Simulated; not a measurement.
# SiO2: substituted relatives, part 3 of 3

Aim: put other elements on the sites of SiO2 (O → S, Si → Pb), relax each crystal within the symmetry of the start, and see how size, gap and stability follow.

DFT LDA, scalar-relativistic, plane waves, PAW.

### Step 6. Relaxing cell and atoms (PbS2)

input.yaml reads:

```yaml
crystal:
  lattice:
    - [6.3016374864, 0.0, 0.0]
    - [-3.1508187432, 5.4573781486, 0.0]
    - [0.0, 0.0, 13.217828032]
  atoms:
    - { symbol: Pb, position: [0.6666666667, 0.3333333333, 0.9359893311] }
    - { symbol: Pb, position: [0.6666666667, 0.3333333333, 0.5640106689] }
    - { symbol: Pb, position: [0.3333333333, 0.6666666667, 0.0640106689] }
    - { symbol: Pb, position: [0.3333333333, 0.6666666667, 0.4359893311] }
    - { symbol: S, position: [0.0, 0.2314362123, 0.0] }
    - { symbol: S, position: [0.2314362123, 0.2314362123, 0.5] }
    - { symbol: S, position: [0.7685637877, 0.0, 0.5] }
    - { symbol: S, position: [0.7685637877, 0.7685637877, 0.0] }
    - { symbol: S, position: [0.0, 0.7685637877, 0.5] }
    - { symbol: S, position: [0.6666666667, 0.3333333333, 0.75] }
    - { symbol: S, position: [0.3333333333, 0.6666666667, 0.25] }
    - { symbol: S, position: [0.2314362123, 0.0, 0.0] }
basis:
  ecutwfc: 420
kpoints:
  mp_grid: { grid: [6, 6, 4] }
hamiltonian:
  xc: lda
scf:
  occupations: { method: gaussian, width: 0.1 }
output:
  forces: true
  stress: true
  eigenvalues: true
relax:
  adjacent_minimum: "off"
  f_tol: 0.01
  max_steps: 60
  cell: { stress_tol: 0.1 }
```

Launch:

```sh
> dft run input.yaml --threads 2 --pin off --max-ram 5120MiB --backend cpu --events-out ev --progress --plain --runs-dir out
```

Log:

```text
Warning: RAYON_NUM_THREADS=2 ignored (pool sized by the plan → 2); use --threads N
Engine: dft, x86_64-unknown-linux-gnu
Pseudopotentials: kind: paw
Pseudopotential: Pb, paw, valence charge 14, recommended cutoff 420 eV (normal), Pb.paw
Pseudopotential: S, paw, valence charge 6, recommended cutoff 420 eV (normal), S.paw
Functional definition: SPW92
  exchange = slater_x
  correlation = pw_c
Crystal: 12 atoms, lattice volume = 454.567 Å³
Basis set: ecut = 420 eV, 8901 PW (Γ)
Bands: 64, of which v1, the nominal top of the filled ones, is band 52 counted from 1 (51 counted from 0)
Symmetry: 12 space group operations
Space group: P6322 (ITA 182), of the structure as read, at distance tolerance 7.7e-5 Å
k-points: 21 of 144 (time reversal used)
Non-local potential: Pb, projectors of the file, l = 0: 2, l = 1: 2, l = 2: 2, l = 3: 2
Non-local potential: S, projectors of the file, l = 0: 2, l = 1: 2, l = 2: 2
PAW form: soft (Blöchl's): semilocal exchange-correlation on the pseudo side does not see the compensation charge
PAW frozen core: Pb, regenerated for the run's functional, and the local potential with it (the file was generated under x = pbe(κ = 0.804, μ = 0.2195149727645171), c = pbe(β = 0.06672455060314922))
PAW frozen core: S, regenerated for the run's functional, and the local potential with it (the file was generated under x = pbe(κ = 0.804, μ = 0.2195149727645171), c = pbe(β = 0.06672455060314922))
PAW one-centre angular grid: Pb, 590 points (default); XC on 64 Gauss nodes
PAW one-centre angular grid: S, 110 points (default); XC on 64 Gauss nodes
Initial density: superposition of atomic densities (neutral atoms: chi_scale 0, normalization atom), corrected by the library's trained network
Initial wavefunctions: pseudopotential atomic-orbital guess
Functional: x = slater, c = lda
SCF iter   1: F=—  HF=-53362.404871 eV  |F-HF|=—  |Δ(HF+E_count)|=         —  Δρ=6.28e-3  dr2=3.36e-1  ethr=1.77e-3  ⟨swp⟩=7.4  Hψ=6168  notcnv=0  defer=23
preconditioner: auto → LDOS  [metal: Δε(μ)=0.077 eV  Ē_g=12.694 eV  σ=0.100 eV  W_gap=0.41  n_scr=68 (ndim 8)  ℏωp=17.8 eV  f_vac=0.287  D(μ)=3.69/eV (n_scr^D=10)  β→1.0]
SCF iter   2: F=—  HF=-53362.359146 eV  |F-HF|=—  |Δ(HF+E_count)|=   4.57e-2  Δρ=3.05e-3  dr2=8.11e-2  ethr=3.23e-4  ⟨swp⟩=3.0  Hψ=2806  notcnv=0  defer=92
SCF iter   3: F=—  HF=-53362.342279 eV  |F-HF|=—  |Δ(HF+E_count)|=   1.69e-2  Δρ=4.90e-4  dr2=2.06e-3  ethr=7.80e-5  ⟨swp⟩=3.0  Hψ=2420  notcnv=0  defer=92
SCF iter   4: F=—  HF=-53362.341859 eV  |F-HF|=—  |Δ(HF+E_count)|=   4.20e-4  Δρ=9.15e-5  dr2=7.75e-5  ethr=1.98e-6  ⟨swp⟩=2.2  Hψ=1972  notcnv=0  defer=92
SCF iter   5: F=—  HF=-53362.341725 eV  |F-HF|=—  |Δ(HF+E_count)|=   1.33e-4  Δρ=2.80e-5  dr2=5.81e-6  ethr=7.45e-8  ⟨swp⟩=2.6  Hψ=2351  notcnv=0  defer=68
SCF iter   6: F=-53362.341724 eV  HF=-53362.341724 eV  |F-HF|=7.38e-9  |Δ(HF+E_count)|=   1.73e-6  Δρ=5.30e-6  dr2=9.06e-8  ethr=9.62e-11  ⟨swp⟩=11.9  Hψ=8767  notcnv=0
SCF 1 converged in 6 iterations: F = -53362.341724 eV  dr2 = 9.06e-8
relax step   1: F+E_penalty+E_count = -53362.34172357 eV  Δ(F+E_penalty+E_count) = +0.000e0 eV  max|allowed force component| = 2.247e-3 eV/Å  Δτ_max = 0.0000 Å  P = +0.092 GPa  Ω = 454.567 Å³  (6 SCF iters, dr2 threshold 1.00e-7 eV, accepted)
Crystal: 12 atoms, lattice volume = 456.522 Å³
Basis set: ecut = 420 eV, 8937 PW (Γ)
Initial density: handed on by an earlier stage of this run
Initial wavefunctions: those handed on with the density
iter 1 solved again at ethr=5.83e-7 eV; its pass at ethr=3.10e-3 eV (dr2=6.06e-4 eV) is discarded
SCF iter   1: F=—  HF=-53362.344374 eV  |F-HF|=—  |Δ(HF+E_count)|=         —  Δρ=3.66e-4  dr2=8.67e-4  ethr=5.83e-7  ⟨swp⟩=3.1  Hψ=7548  notcnv=0
preconditioner: auto → LDOS  [metal: Δε(μ)=0.077 eV  Ē_g=12.689 eV  σ=0.100 eV  W_gap=0.40  n_scr=68 (ndim 8)  ℏωp=17.7 eV  f_vac=0.284  D(μ)=4.13/eV (n_scr^D=22)  β→1.0]
SCF iter   2: F=—  HF=-53362.344236 eV  |F-HF|=—  |Δ(HF+E_count)|=   1.38e-4  Δρ=1.67e-4  dr2=2.08e-4  ethr=5.83e-7  ⟨swp⟩=2.0  Hψ=2435  notcnv=0
SCF iter   3: F=—  HF=-53362.344188 eV  |F-HF|=—  |Δ(HF+E_count)|=   4.80e-5  Δρ=2.60e-5  dr2=4.53e-6  ethr=2.00e-7  ⟨swp⟩=2.9  Hψ=2439  notcnv=0
SCF iter   4: F=—  HF=-53362.344070 eV  |F-HF|=—  |Δ(HF+E_count)|=   1.18e-4  Δρ=6.51e-6  dr2=3.15e-7  ethr=4.36e-9  ⟨swp⟩=2.0  Hψ=2435  notcnv=0
SCF iter   5: F=-53362.344070 eV  HF=-53362.344070 eV  |F-HF|=2.15e-8  |Δ(HF+E_count)|=   7.03e-8  Δρ=1.82e-6  dr2=2.84e-8  ethr=1.13e-10  ⟨swp⟩=8.6  Hψ=6666  notcnv=0
SCF 2 converged in 5 iterations: F = -53362.344070 eV  dr2 = 2.84e-8
relax step   2: F+E_penalty+E_count = -53362.34407006 eV  Δ(F+E_penalty+E_count) = -2.346e-3 eV  max|allowed force component| = 6.215e-3 eV/Å  Δτ_max = 0.0109 Å  P = +0.007 GPa  Ω = 456.522 Å³  energy of the carried Pulay correction = -1.078e-4 eV  (5 SCF iters, dr2 threshold 1.18e-7 eV, accepted)
Crystal: 12 atoms, lattice volume = 457.312 Å³
Basis set: ecut = 420 eV, 8961 PW (Γ)
iter 1 solved again at ethr=5.89e-7 eV; its pass at ethr=3.10e-3 eV (dr2=6.13e-4 eV) is discarded
SCF iter   1: F=—  HF=-53362.345023 eV  |F-HF|=—  |Δ(HF+E_count)|=         —  Δρ=3.87e-4  dr2=8.42e-4  ethr=5.89e-7  ⟨swp⟩=3.1  Hψ=7419  notcnv=0
preconditioner: auto → LDOS  [metal: Δε(μ)=0.078 eV  Ē_g=12.689 eV  σ=0.100 eV  W_gap=0.41  n_scr=68 (ndim 8)  ℏωp=17.7 eV  f_vac=0.284  D(μ)=4.25/eV (n_scr^D=22)  β→1.0]
SCF iter   2: F=—  HF=-53362.344850 eV  |F-HF|=—  |Δ(HF+E_count)|=   1.73e-4  Δρ=1.49e-4  dr2=1.36e-4  ethr=5.89e-7  ⟨swp⟩=2.0  Hψ=2434  notcnv=0
SCF iter   3: F=—  HF=-53362.344814 eV  |F-HF|=—  |Δ(HF+E_count)|=   3.64e-5  Δρ=2.65e-5  dr2=4.39e-6  ethr=1.31e-7  ⟨swp⟩=2.0  Hψ=2434  notcnv=0
SCF iter   4: F=—  HF=-53362.344698 eV  |F-HF|=—  |Δ(HF+E_count)|=   1.15e-4  Δρ=5.25e-6  dr2=1.62e-7  ethr=4.22e-9  ⟨swp⟩=2.0  Hψ=2436  notcnv=0
SCF iter   5: F=—  HF=-53362.344698 eV  |F-HF|=—  |Δ(HF+E_count)|=   2.58e-8  Δρ=1.51e-6  dr2=1.57e-8  ethr=1.55e-10  ⟨swp⟩=2.0  Hψ=2449  notcnv=0
SCF iter   6: F=-53362.344698 eV  HF=-53362.344698 eV  |F-HF|=3.64e-11  |Δ(HF+E_count)|=   3.18e-9  Δρ=2.30e-7  dr2=2.34e-10  ethr=1.00e-12  ⟨swp⟩=6.6  Hψ=7127  notcnv=0
SCF 3 converged in 6 iterations: F = -53362.344698 eV  dr2 = 2.34e-10
relax step   3: F+E_penalty+E_count = -53362.34469827 eV  Δ(F+E_penalty+E_count) = -6.282e-4 eV  max|allowed force component| = 9.303e-3 eV/Å  Δτ_max = 0.0125 Å  P = +0.020 GPa  Ω = 457.312 Å³  energy of the carried Pulay correction = -1.486e-4 eV  (6 SCF iters, accepted)
Initial wavefunctions: pseudopotential atomic-orbital guess (no wavefunctions were taken with the density)
iter 1 solved again at ethr=5.05e-7 eV; its pass at ethr=3.10e-3 eV (dr2=5.25e-4 eV) is discarded
SCF iter   1: F=—  HF=-53362.344961 eV  |F-HF|=—  |Δ(HF+E_count)|=         —  Δρ=1.11e-5  dr2=7.22e-8  ethr=5.05e-7  ⟨swp⟩=3.1  Hψ=9772  notcnv=0
eigensolver tolerance schedule: the retry pair's looser diagonalisation over-reported the residual by 7272.05 of it (diagonalisation noise at an unbounded share of the residual, at the tolerance the schedule requests for it); recorded, not acted on — ethr = c·dr2/N_el stays at c = 1.0e-1
preconditioner: auto → LDOS  [metal: Δε(μ)=0.077 eV  Ē_g=12.688 eV  σ=0.100 eV  W_gap=0.41  n_scr=68 (ndim 8)  ℏωp=17.7 eV  f_vac=0.284  D(μ)=4.24/eV (n_scr^D=22)  β→1.0]
SCF iter   2: F=—  HF=-53362.344849 eV  |F-HF|=—  |Δ(HF+E_count)|=   1.12e-4  Δρ=2.50e-6  dr2=4.58e-8  ethr=6.94e-11  ⟨swp⟩=4.0  Hψ=3786  notcnv=0
SCF iter   3: F=—  HF=-53362.344849 eV  |F-HF|=—  |Δ(HF+E_count)|=   1.50e-8  Δρ=7.92e-7  dr2=2.05e-9  ethr=4.41e-11  ⟨swp⟩=2.0  Hψ=1795  notcnv=0
SCF iter   4: F=—  HF=-53362.344849 eV  |F-HF|=—  |Δ(HF+E_count)|=   1.36e-9  Δρ=3.53e-7  dr2=9.07e-10  ethr=1.00e-12  ⟨swp⟩=8.9  Hψ=6644  notcnv=0
SCF iter   5: F=-53362.344849 eV  HF=-53362.344849 eV  |F-HF|=4.37e-11  |Δ(HF+E_count)|=  2.91e-10  Δρ=5.23e-8  dr2=2.61e-11  ethr=1.00e-12  ⟨swp⟩=5.0  Hψ=5022  notcnv=0
SCF 4 converged in 5 iterations: F = -53362.344849 eV  dr2 = 2.61e-11
relax step   4: F+E_penalty+E_count = -53362.34484890 eV  Δ(F+E_penalty+E_count) = -1.506e-4 eV  max|allowed force component| = 9.297e-3 eV/Å  Δτ_max = 0.0000 Å  P = +0.020 GPa  Ω = 457.312 Å³  stress off target by 3.04e-2 GPa  SCF on the basis re-selected at this cell (its energy is not comparable with the rows above)  (5 SCF iters)
basis re-selected at this cell: Δ(F+E_penalty+E_count) = -1.506e-4 eV, ΔP = +0.000 GPa vs the last step (what re-selecting the basis moved, of the pressure what is left beyond the Pulay correction that the steps carried, after the strain that the cell walked since its last selection, with what the two solves' SCF thresholds leave and, on support functions, any second-order correction that the steps lacked; it is no measure of the basis error at this ecutwfc). This SCF's stress stands 3.04e-2 GPa from its target on what of the cell is left free (relax.cell.stress_tol is 1.00e-1 GPa) and its largest allowed force component is 9.30e-3 eV/Å (relax.f_tol is 1.00e-2 eV/Å): within both
SCF converged after 5 iterations
Free energy (F): -53362.344849 eV
Harris-Foulkes:  -53362.344849 eV  (|F-HF|=4.37e-11)
Internal energy: -53362.323630 eV  (E = F + TS)
E sigma→0 (E₀):  -53362.334239 eV
Entropy (-TS):   -0.021219 eV (-1.768 meV/atom)
Fermi energy:    2.203691 eV
--- Per-component energies (eV) ---
  E_band       = -795.634247
  E_kinetic    = 2006.799950
  E_local      = -9626.619073  (includes V_loc(G=0)·N_el)
  E_nonlocal   = 1660.489980
  E_hartree    = 3896.681770
  E_xc         = -1635.059400
  E_vxc        = -1221.507270  (∫ρ·V_xc dr)
  E_paw        = -44971.471564  (= ΣΔE_a)
  E_vpaw       = -1408.161423  (= ΣTr[D̂ρ^β])
  E_aug_tail   = 0.000199  (compensation charges beyond the density's cutoff)
  E_ewald      = -4694.060218
  E_core_change = 0.914726  (= ΣΔE_core)
  E_smearing   = -0.021219  (= −TS)
  E_closure    = 0.000000  (closes the sum)
  Σ components = -53362.344849   (vs F -53362.344849, Δ=0.00e0)
--- Forces (eV/Å), atoms counted from 1 ---
  atom   1  Pb    -0.00000000     0.00000000     0.00929700
  atom   2  Pb     0.00000000    -0.00000000    -0.00929700
  atom   3  Pb    -0.00000000     0.00000000    -0.00929700
  atom   4  Pb     0.00000000    -0.00000000     0.00929700
  atom   5  S     -0.00003060     0.00005299     0.00000000
  atom   6  S      0.00003060     0.00005299     0.00000000
  atom   7  S     -0.00006119    -0.00000000     0.00000000
  atom   8  S     -0.00003060    -0.00005299    -0.00000000
  atom   9  S      0.00003060    -0.00005299    -0.00000000
  atom  10  S      0.00000000     0.00000000    -0.00000000
  atom  11  S      0.00000000    -0.00000000     0.00000000
  atom  12  S      0.00006119     0.00000000    -0.00000000
  max |Σ_I F_I| component: 4.16e-17 eV/Å
--- Stress (GPa, compression-positive) ---
        0.015051      -0.000000       0.000000
       -0.000000       0.015051      -0.000000
        0.000000      -0.000000       0.030446
  P = ⅓ Tr σ = 0.0202 GPa (0.202 kbar)
--- Band table (eV; the first three rows and the last of 21) ---
  k-point 0: bands = ["-14.7467", "-14.7250", "-14.6836", "-14.6836", "-14.6834", "-14.6834", "-14.6659", "-14.6383", "-14.5552", "-14.5552", "-14.5548", "-14.5548", "-14.5136", "-14.5136", "-14.5119", "-14.5119", "-14.4639", "-14.4639", "-14.4619", "-14.4619", "-12.1916", "-12.1380", "-9.4811", "-9.3244", "-9.3244", "-9.3242", "-9.3242", "-9.2889", "-6.6965", "-6.6696", "-5.7847", "-5.2163", "-2.6429", "-2.6429", "-2.6132", "-2.6132", "-2.1479", "-1.0668", "-0.6964", "-0.2512", "0.0204", "0.5656", "0.5656", "0.7215", "0.7215", "1.4318", "1.4318", "1.4368", "1.4368", "1.9023", "2.3656", "2.3656", "2.4720", "2.4720", "2.8430", "4.6071", "5.3977", "5.4752", "5.4752", "5.9840", "5.9840", "6.2152", "6.4970", "6.5177"]
  k-point 1: bands = ["-14.7443", "-14.7292", "-14.6839", "-14.6838", "-14.6832", "-14.6831", "-14.6607", "-14.6416", "-14.5553", "-14.5550", "-14.5549", "-14.5547", "-14.5140", "-14.5129", "-14.5127", "-14.5115", "-14.4641", "-14.4631", "-14.4627", "-14.4617", "-12.1840", "-12.1461", "-9.4541", "-9.3248", "-9.3247", "-9.3239", "-9.3238", "-9.3183", "-6.6938", "-6.6753", "-5.7070", "-5.3082", "-2.6468", "-2.6305", "-2.6260", "-2.6093", "-2.0006", "-1.2340", "-0.6847", "-0.5121", "0.4602", "0.5513", "0.6340", "0.6477", "0.7698", "1.2700", "1.3042", "1.5624", "1.5945", "1.6003", "2.2949", "2.3913", "2.4496", "2.5122", "3.1485", "4.2547", "5.4852", "5.5850", "5.7386", "5.7686", "6.1473", "6.2211", "6.3091", "6.4340"]
  k-point 2: bands = ["-14.7376", "-14.7376", "-14.6840", "-14.6840", "-14.6830", "-14.6830", "-14.6504", "-14.6504", "-14.5552", "-14.5552", "-14.5547", "-14.5547", "-14.5137", "-14.5137", "-14.5118", "-14.5118", "-14.4636", "-14.4636", "-14.4622", "-14.4622", "-12.1653", "-12.1653", "-9.3874", "-9.3874", "-9.3250", "-9.3250", "-9.3236", "-9.3236", "-6.6860", "-6.6860", "-5.5145", "-5.5145", "-2.6399", "-2.6399", "-2.6165", "-2.6165", "-1.6346", "-1.6346", "-0.6416", "-0.6416", "0.5842", "0.5842", "0.7305", "0.7305", "1.0442", "1.0442", "1.2247", "1.2247", "1.6445", "1.6445", "2.3066", "2.3066", "2.5038", "2.5038", "3.6911", "3.6911", "5.5931", "5.5931", "5.8176", "5.8176", "6.1969", "6.1969", "6.4632", "6.4632"]
  k-point 20: bands = ["-14.7351", "-14.7351", "-14.7125", "-14.7125", "-14.6617", "-14.6617", "-14.6119", "-14.6119", "-14.6008", "-14.6008", "-14.5567", "-14.5567", "-14.5095", "-14.5095", "-14.4894", "-14.4894", "-14.4877", "-14.4877", "-14.4662", "-14.4662", "-11.5514", "-11.5514", "-10.3243", "-10.3243", "-10.0897", "-10.0897", "-9.0158", "-9.0158", "-5.9987", "-5.9987", "-4.8503", "-4.8503", "-3.0494", "-3.0494", "-1.6336", "-1.6336", "-1.1870", "-1.1870", "-0.6040", "-0.6040", "-0.1751", "-0.1751", "0.3557", "0.3557", "0.8852", "0.8852", "0.9599", "0.9599", "1.4879", "1.4879", "1.6034", "1.6034", "2.6341", "2.6341", "3.3932", "3.3932", "4.5168", "4.5168", "5.6819", "5.6819", "6.7863", "6.7863", "7.0072", "7.0072"]
--- Relaxed structure (3 steps of the walk, 3 accepted, 1 SCFs on fresh bases) ---
  F+E_penalty+E_count = -53362.34484890 eV   max|allowed force component| = 9.297e-3 eV/Å   (the final SCF, on the basis selected at the relaxed cell)
  cell:  # Å, volume = 457.3125 Å³
    - [6.28687170836714, 5.464435569461953e-19, 1.7099765482078518e-33]
    - [-3.14343585418357, 5.444590609779616, -2.09665182208835e-33]
    - [3.586714723256222e-33, -3.0073223448840627e-33, 13.36020865017972]
  atoms:
    - { symbol: Pb, position: [0.6666666666666665, 0.33333333333333337, 0.9342190138786222] }
    - { symbol: Pb, position: [0.6666666666666665, 0.33333333333333337, 0.5657809861213778] }
    - { symbol: Pb, position: [0.33333333333333337, 0.6666666666666667, 0.06578098612137787] }
    - { symbol: Pb, position: [0.33333333333333337, 0.6666666666666667, 0.4342190138786221] }
    - { symbol: S, position: [1.3877787807814457e-17, 0.2320314220011418, 2.1873531614234822e-20] }
    - { symbol: S, position: [0.2320314220011418, 0.2320314220011418, 0.5] }
    - { symbol: S, position: [0.7679685779988581, 1.3777183885459124e-20, 0.5] }
    - { symbol: S, position: [0.7679685779988581, 0.7679685779988582, 2.1873531614234512e-20] }
    - { symbol: S, position: [5.551115123125783e-17, 0.7679685779988582, 0.5] }
    - { symbol: S, position: [0.6666666666666665, 0.33333333333333337, 0.7499999999999999] }
    - { symbol: S, position: [0.33333333333333337, 0.6666666666666667, 0.25] }
    - { symbol: S, position: [0.23203142200114177, -1.1657617133849975e-20, 2.18735316142342e-20] }
```

Wall time 55 s (2 threads of Intel Xeon 6975P-C (Granite Rapids), shared host); peak memory 0.94 GiB.

Relaxation path:

```
step  E - E(step 1) (eV/cell)  largest force component (eV/Å)  pressure (GPa)  volume (Å³)
   1                   0.0000                          0.0022            0.09       454.57
   2                  -0.0023                          0.0062            0.01       456.52
   3                  -0.0030                          0.0093            0.02       457.31
   4                  -0.0031                          0.0093            0.02       457.31
```

Step 1 is the start. Step 4 repeats the geometry before it on a plane-wave basis chosen anew for that cell, so its energy need not be comparable with the rows above.

|  | before | after | change |
| --- | --- | --- | --- |
| a (Å) | 6.302 | 6.287 | -0.2 % |
| b (Å) | 6.302 | 6.287 | -0.2 % |
| c (Å) | 13.218 | 13.360 | +1.1 % |
| volume (Å³/atom) | 37.88 | 38.11 | +0.6 % |
| shortest distance (Å) | 2.458 | 2.461 | +0.1 % |
| space group (0.01 Å) | P6_322 | P6_322 | same |

The run keeps the 12 symmetry operations of the start, so it could not have lowered the symmetry.

### Step 7. Comparison

Lengths are those of the vectors of the cell that was run:

| swap | formula | volume (Å³/atom) | a (Å) | b (Å) | c (Å) | gap (eV) | space group | ΔH_f (eV/atom) |
| --- | --- | --- | --- | --- | --- | --- | --- | --- |
| none | SiO2 | 15.50 | 5.015 | 5.015 | 8.539 | 5.41 i | P6_322 (182) | -3.106 |
| O → S, Si → Pb | PbS2 | 38.11 | 6.287 | 6.287 | 13.360 | metal | P6_322 (182) | 0.251 |

Lengths are those of the computed cell. Gaps are Kohn-Sham gaps over the whole zone (d direct, i indirect). ΔH_f is taken against the elements in their standard states, computed with the same functional; temperature and zero-point motion are left out.

### Step 8. What came out

What follows sums up all 3 parts.

```
             quantity                                                value
O → S, Si → Pb (PbS2)  38.11 Å³/atom, gap none (metal), ΔH_f +0.25 eV/atom
```

What this shows: The volume per atom moves by +145.9 % with O → S, Si → Pb. The start has a gap, but PbS2 comes out metallic. SiO2 has the lowest formation energy in this structure (-3.11 eV/atom). PbS2 lies above the elements, so it would not form from them in this structure. A negative value alone does not show stability: other structures and competing compounds were not computed. Spin-orbit coupling is left out, which matters for the bands of Pb.
